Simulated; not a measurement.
# V on a Sn site in SnO2 (Cassiterite), part 3 of 3

A defect calculation: V on a Sn site in SnO2 (Cassiterite), supercell of 48 sites, in the charges +1, 0.

DFT PBE, scalar-relativistic, plane waves, PAW. The steps go on from the part before.

### 11 More of the same log: V on a Sn site (a), charge +1, atoms relaxed at the host's cell

Output, continued (excerpt; [...] marks lines left out):

```text
SCF iter   5: F=—  HF=-111443.089017 eV  |F-HF|=—  |Δ(HF+E_count)|=   1.40e-3  Δρ=1.78e-4 (↑1.78e-4 ↓1.78e-4)  dr2=8.25e-4  dr2_m=3.46e-7  M=0.000 μB ∫|m|=0.000 μB  β_m=0.71  ethr=2.63e-7  ⟨swp⟩=2.0  Hψ=3744  notcnv=0  defer=350
[...]
relax step   3: F+E_penalty+E_count = -111443.08890475 eV  Δ(F+E_penalty+E_count) = -3.256e-2 eV  max|allowed force component| = 1.790e-1 eV/Å  Δτ_max = 0.0346 Å  (10 SCF iters, dr2 threshold 1.04e-5 eV, accepted)
[...]
  F Makov-Payne    = -111442.911784  (F + E_corr1; no measured alignment; for a localised charge, not one spread in a band: unchecked)
  no potential alignment in this run, which stands beside a crystal: run the host's input off dft write-host-input, and read the two finished runs by dft place-levels (neither reads a slab, a wire or a sheet, whose cell leaves a vacuum)
--- Band table (eV; the first three rows and the last of 8) ---
[...]
```

### 12 More of the same log: V on a Sn site (a), charge +1, atoms relaxed at the host's cell

The log, continued (excerpt; [...] marks lines left out):

```text
[...]
--- Relaxed structure (11 steps of the walk, 11 accepted, 0 SCFs on fresh bases) ---
  F+E_penalty+E_count = -111443.10259167 eV   max|allowed force component| = 1.528e-2 eV/Å
  atoms:
    - { symbol: V, position: [0.500452678215251, 0.007159517606329316, 0.4942269912262935] }
    - { symbol: Sn, position: [0.500427271009193, 0.7491908368857093, 0.2557718151626778] }
[...]
    35      O      6.7786    -0.0000
    36      O      6.7797    -0.0000
    37      O      6.7796    -0.0000
    38      O      6.7797    -0.0000
    39      O      6.7828    -0.0000
    40      O      6.7834    -0.0000
    41      O      6.7834     0.0000
    42      O      6.7834    -0.0000
    43      O      6.7834    -0.0000
    44      O      6.6252    -0.0000
    45      O      6.6251    -0.0000
    46      O      6.7778     0.0000
    47      O      6.7778     0.0000
  spilling = 0.004706 (of n_electrons = 414.000000)
```

It took 7 min on 8 threads of Intel Xeon Platinum 8259CL at 2.50GHz (Skylake/Cascade Lake), shared host; peak memory 5.6 GiB.

The steps of the relaxation:

```csv
step,energy from step 1 (eV/cell),largest force component (eV/Å)
1,0.0000,1.1375
2,-0.2344,0.4083
3,-0.2669,0.1790
4,-0.2710,0.0893
5,-0.2728,0.0369
6,-0.2732,0.0297
7,-0.2736,0.0277
8,-0.2777,0.0537
9,-0.2781,0.0376
10,-0.2785,0.0299
11,-0.2806,0.0153
```

Step 1 is the start.

The atom that moved most is O45, by 0.13 Å.

### 13 Charge +1, second spin start

From the relaxed positions the run starts again with a total moment of 2 μB; the lower of the two states is kept.

input.yaml reads:

```yaml
crystal:
  lattice:
    - [-4.8274195328, -4.8274195328, 6.4761384858]
    - [-4.8274195328, 4.8274195328, -6.4761384858]
    - [4.8274195328, -4.8274195328, -6.4761384858]
  atoms:
    - { symbol: V, position: [0.5004526782, 0.0071595176, 0.4942269912], spin: 2.0 }
    - { symbol: Sn, position: [0.500427271, 0.7491908369, 0.2557718152] }
    - { symbol: Sn, position: [0.5004100635, 0.5042034636, -0.0028611157] }
    - { symbol: Sn, position: [0.5004295868, 0.2455900412, 0.7521657358] }
    - { symbol: Sn, position: [-0.001046387, -0.0002647865, 0.0001472579] }
    - { symbol: Sn, position: [0.0004217941, 0.7503414579, 0.7510081854] }
    - { symbol: Sn, position: [0.0018980898, 0.5012084931, 0.5016185269] }
    - { symbol: Sn, position: [0.0004220844, 0.2503433665, 0.2510096384] }
    - { symbol: Sn, position: [-0.003939322, 0.3727202602, 0.8729696095] }
    - { symbol: Sn, position: [-0.0039369959, 0.1240199657, 0.6242708103] }
    - { symbol: Sn, position: [0.00479667, 0.877082644, 0.3773277763] }
    - { symbol: Sn, position: [0.0047978977, 0.6283977357, 0.1286444936] }
    - { symbol: Sn, position: [0.5004215153, 0.3773838344, 0.3713564142] }
    - { symbol: Sn, position: [0.5004221413, 0.1299997313, 0.1239623261] }
    - { symbol: Sn, position: [0.5004268, 0.8761380464, 0.8740710584] }
    - { symbol: Sn, position: [0.5004271893, 0.627281999, 0.6252182811] }
    - { symbol: O, position: [0.1886323115, 0.3451094326, 0.8444540687] }
    - { symbol: O, position: [0.1955866406, 0.0980110009, 0.5971649856] }
    - { symbol: O, position: [0.2119646264, 0.856506665, 0.3563878509] }
    - { symbol: O, position: [0.1955938375, 0.5993594749, 0.0985051117] }
    - { symbol: O, position: [0.6943211225, 0.3493076834, 0.3459424136] }
    - { symbol: O, position: [0.6920230054, 0.0974690751, 0.0980841255] }
    - { symbol: O, position: [0.6938714721, 0.8438074116, 0.8509935438] }
    - { symbol: O, position: [0.692023354, 0.5948653191, 0.5954857024] }
    - { symbol: O, position: [-0.0035175522, 0.5266099131, 0.7207522471] }
    - { symbol: O, position: [-0.0035104899, 0.2766624718, 0.4708053878] }
    - { symbol: O, position: [0.0043593827, 0.0305524919, 0.2246916754] }
    - { symbol: O, position: [0.0043515833, 0.7805928264, 0.9747324349] }
    - { symbol: O, position: [0.5004220193, 0.5295732437, 0.220170732] }
    - { symbol: O, position: [0.5004222598, 0.2811845658, 0.9717772097] }
    - { symbol: O, position: [0.5004330742, 0.0228249645, 0.7092367167] }
    - { symbol: O, position: [0.5004307376, 0.7921234342, 0.4785341423] }
    - { symbol: O, position: [0.8052683874, 0.4028608233, 0.9020037817] }
    - { symbol: O, position: [0.7888743893, 0.1449534958, 0.6448494448] }
    - { symbol: O, position: [0.8052594752, 0.9041954737, 0.4033296706] }
    - { symbol: O, position: [0.8121993692, 0.6568968583, 0.1562328719] }
    - { symbol: O, position: [0.3088228234, 0.40327113, 0.4038827963] }
    - { symbol: O, position: [0.3065239927, 0.1554136346, 0.1520396213] }
    - { symbol: O, position: [0.308823173, 0.9058714269, 0.9064776918] }
    - { symbol: O, position: [0.3069797337, 0.6503645191, 0.6575450117] }
    - { symbol: O, position: [-0.0035740584, 0.2205195771, 0.0268751737] }
    - { symbol: O, position: [-0.0035724224, 0.9704812211, 0.7768364226] }
    - { symbol: O, position: [0.0044126371, 0.7245137478, 0.5308678778] }
    - { symbol: O, position: [0.0044106536, 0.4744735304, 0.2808275742] }
    - { symbol: O, position: [0.5004229158, 0.2003274159, 0.5189889941] }
    - { symbol: O, position: [0.5004211668, 0.9823717403, 0.3010381475] }
    - { symbol: O, position: [0.5004172235, 0.7253462377, 0.0320198565] }
    - { symbol: O, position: [0.5004177241, 0.4693285783, 0.7760040216] }
  host:
    lattice:
      - [4.8274195328, 0.0, 0.0]
      - [0.0, 4.8274195328, 0.0]
      - [0.0, 0.0, 3.2380692429]
    atoms:
      - { symbol: Sn, position: [0.0, 0.0, 0.0] }
      - { symbol: Sn, position: [0.5, 0.5, 0.5] }
      - { symbol: O, position: [0.30654427, 0.30654427, 0.0] }
      - { symbol: O, position: [0.19345573, 0.80654427, 0.5] }
      - { symbol: O, position: [0.69345573, 0.69345573, 0.0] }
      - { symbol: O, position: [0.80654427, 0.19345573, 0.5] }
total_charge: 1
basis:
  ecutwfc: 420
  xc_grid: 2
kpoints:
  mp_grid: { grid: [2, 2, 2], shift: [0.5, 0.5, 0.5] }
hamiltonian:
  xc: pbe
scf:
  occupations: { method: gaussian, width: 0.01 }
output:
  forces: true
  stress: false
  eigenvalues: true
  populations: true
  charged_corrections:
    defect_position: [0.5, 0.0, 0.5]
    epsilon: [[14.0234, 0.0, 0.0], [0.0, 14.0234, 0.0], [0.0, 0.0, 10.9]]
magnetization:
  spin_polarized: true
relax:
  adjacent_minimum: "off"
  f_tol: 0.025
  max_steps: 60
```

Run with:

```bash
> dft run input.yaml --threads 8 --pin off --max-ram 22528MiB --backend cpu --events-out ev --progress --plain --runs-dir out
```

The log of the run (excerpt; [...] marks lines left out):

```text
Warning: the atoms were moved onto the symmetric positions of the space group found under crystal.symmetry.tolerance 1.0e-5 (fractional; no operation is sought that the atoms, as they stand in a round, miss by more than twice it, and no atom is moved by as much as it), and the run uses [...]
Warning: RAYON_NUM_THREADS=8 ignored (pool sized by the plan → 8); use --threads N
[...]
[... 5 set-up lines as earlier in the session ...]
[...]
SCF iter   1: F=—  HF=-111451.058048 eV  |F-HF|=—  |Δ(HF+E_count)|=         —  Δρ=4.50e-2 (↑4.36e-2 ↓4.50e-2)  dr2=3.20e1  dr2_m=8.70e-1  M=0.000 μB ∫|m|=1.757 μB  β_m=0.30  ethr=3.10e-3  ⟨swp⟩=5.0  Hψ=7385  notcnv=0  defer=95
[...]
spin=Collinear: Resta preconditioning applied to the charge; magnetization (m = ρ↑ − ρ↓) channel mixes plain (no charge-response kernel on spin).
[...]
SCF iter  13: F=-111443.102591 eV  HF=-111443.102592 eV  |F-HF|=1.29e-6  |Δ(HF+E_count)|=   4.17e-7  Δρ=7.35e-6 (↑6.59e-6 ↓7.35e-6)  dr2=1.50e-6  dr2_m=3.04e-8  M=0.000 μB ∫|m|=0.000 μB  ethr=4.84e-10  ⟨swp⟩=11.5  Hψ=11424  notcnv=0
WARN: the starting moments were not kept: the SCF closed with an absolute magnetisation of 2.6e-4 μB, where they sum to 2 μB in size (1 site). That is at most 0.1 of that sum. Measured as dr2_m measures the in/out step, that magnetisation stands 8.3e-9 eV from none, at or under the [...]
```

### 14 The log goes on: V on a Sn site (a), charge +1, atoms relaxed at the host's cell, started again with a moment of 2 muB

The log, continued (excerpt; [...] marks lines left out):

```text
[...]
relax step   1: F+E_penalty+E_count = -111443.10259058 eV  Δ(F+E_penalty+E_count) = +0.000e0 eV  max|allowed force component| = 1.514e-2 eV/Å  Δτ_max = 0.0000 Å  (13 SCF iters, dr2 threshold 1.56e-5 eV, accepted)
[...]
relax step   2: F+E_penalty+E_count = -111443.10259178 eV  Δ(F+E_penalty+E_count) = -1.203e-6 eV  max|allowed force component| = 1.507e-2 eV/Å  Δτ_max = 0.0000 Å  (4 SCF iters, accepted)
SCF converged after 4 iterations
[...]
  F Makov-Payne    = -111442.911784  (F + E_corr1; no measured alignment; for a localised charge, not one spread in a band: unchecked)
  no potential alignment in this run, which stands beside a crystal: run the host's input off dft write-host-input, and read the two finished runs by dft place-levels (neither reads a slab, a wire or a sheet, whose cell leaves a vacuum)
--- Band table (eV; the first three rows and the last of 8) ---
[...]
```

### 15 More of the same log: V on a Sn site (a), charge +1, atoms relaxed at the host's cell, started again with a moment of 2 muB

The log, continued (excerpt; [...] marks lines left out):

```text
[...]
--- Relaxed structure (2 steps of the walk, 2 accepted, 0 SCFs on fresh bases) ---
  F+E_penalty+E_count = -111443.10259178 eV   max|allowed force component| = 1.507e-2 eV/Å
  atoms:
    - { symbol: V, position: [0.5004526782, 0.0071576591416666665, 0.4942251327416667] }
    - { symbol: Sn, position: [0.5004284289000002, 0.7491924007916668, 0.2557707372416667] }
[...]
    - { symbol: O, position: [0.004411645350000021, 0.47447420169166665, 0.28082828859166664] }
    - { symbol: O, position: [0.5004220413, 0.20032027444166667, 0.5189842671416669] }
    - { symbol: O, position: [0.5004220413, 0.9823678878416666, 0.30103188054166674] }
    - { symbol: O, position: [0.5004174738, 0.7253450269416666, 0.032019557991666656] }
    - { symbol: O, position: [0.5004174738, 0.46932802949166663, 0.7760025605416668] }
--- Löwdin populations: 48 sites ---
  site symbol       q [e]    m [muB]
```

### 16 The output, continued: V on a Sn site (a), charge +1, atoms relaxed at the host's cell, started again with a moment of 2 muB

Output, continued (excerpt; [...] marks lines left out):

```text
     0      V     11.4822     0.0000
     1     Sn     12.2762     0.0000
     2     Sn     12.2710    -0.0000
     3     Sn     12.2762     0.0000
     4     Sn     12.2671    -0.0000
     5     Sn     12.2709    -0.0000
     6     Sn     12.2671    -0.0000
     7     Sn     12.2709    -0.0000
     8     Sn     12.2766    -0.0000
     9     Sn     12.2766    -0.0000
    10     Sn     12.2766    -0.0000
    11     Sn     12.2766    -0.0000
[...]
    35      O      6.7786     0.0000
    36      O      6.7797     0.0000
    37      O      6.7796     0.0000
    38      O      6.7797     0.0000
    39      O      6.7828     0.0000
    40      O      6.7834     0.0000
    41      O      6.7834     0.0000
    42      O      6.7834     0.0000
    43      O      6.7834     0.0000
    44      O      6.6252    -0.0000
    45      O      6.6252    -0.0000
    46      O      6.7778     0.0000
    47      O      6.7778     0.0000
  spilling = 0.004706 (of n_electrons = 414.000000)
```

Run time: 66 s. Hardware: 8 threads of Intel Xeon Platinum 8259CL at 2.50GHz (Skylake/Cascade Lake), shared host; peak memory 5.6 GiB.

The steps of the relaxation:

```csv
step,energy from step 1 (eV/cell),largest force component (eV/Å)
1,0.0000,0.0151
2,0.0000,0.0151
```

Step 1 is the start. Step 2 solves the same geometry again.

Both starts end within 3 meV of each other, with 0.00 and 0.00 μB.

### 17 Formation energy and levels

| charge | E(defect cell) - E(host) (eV) | image and alignment correction (eV) | over the neutral state, Fermi level at the valence top (eV) | formation energy (eV) | moment over the host's (μB) | largest move (Å) | neighbours |
| --- | --- | --- | --- | --- | --- | --- | --- |
| +1 | 3100.658 | -0.048 | -0.792 | -2.45 | 0.00 | 0.23 | 2 O at 1.82 Å, 2 O at 1.97 Å, 2 O at 2.02 Å |
| 0 | 3110.144 | 0.000 | 0.000 | -1.66 | 1.00 | 0.12 | 6 O at 1.98 Å |

Atoms are taken from and returned to the elements' standard states: Sn -6024.213 eV, V -2912.412 eV an atom at this level. Charged cells are corrected for image charges with the static dielectric tensor and aligned with the host's potential at far atoms (dft place-levels); the valence top of the host lies at 8.742 eV on the runs' scale, and no band-filling term is added.

```csv
Fermi level (eV),charge +1,charge 0
0.00,-2.45,-1.66
0.17,-2.28,-1.66
0.34,-2.11,-1.66
0.51,-1.94,-1.66
0.68,-1.77,-1.66
```

### 18 Results

This closing draws on all 3 parts.

```
                                                  quantity                      value
                                 formation energy, neutral                   -1.66 eV
                                           moment, neutral                    1.00 μB
nearest atoms after relaxation, one image of each, neutral              6 O at 1.98 Å
                        level (+1/0) above the valence top  0.79 eV (outside the gap)
```

In words: The formation energy is negative (-1.66 eV) against the pure elements; that shows a strong bond to the host, and competing compounds set the real limit. The neutral defect changes the cell's moment by 1.00 μB. Among the charges computed the stable one is +1 at the valence top and stays so across the gap of 0.68 eV. In charge 0 the extra carrier would gain by moving to a band edge of the host at this level and cell size; a small cell and a semilocal functional both favour that, so a real bound level isn't ruled out. Levels are placed in the host's Kohn-Sham gap, which is usually too small at this level and squeezes them. With 48 host sites the defect feels its images, so energies are good to tenths of an eV at best. Other minima may exist. Some runs ended without the moments they were started with.
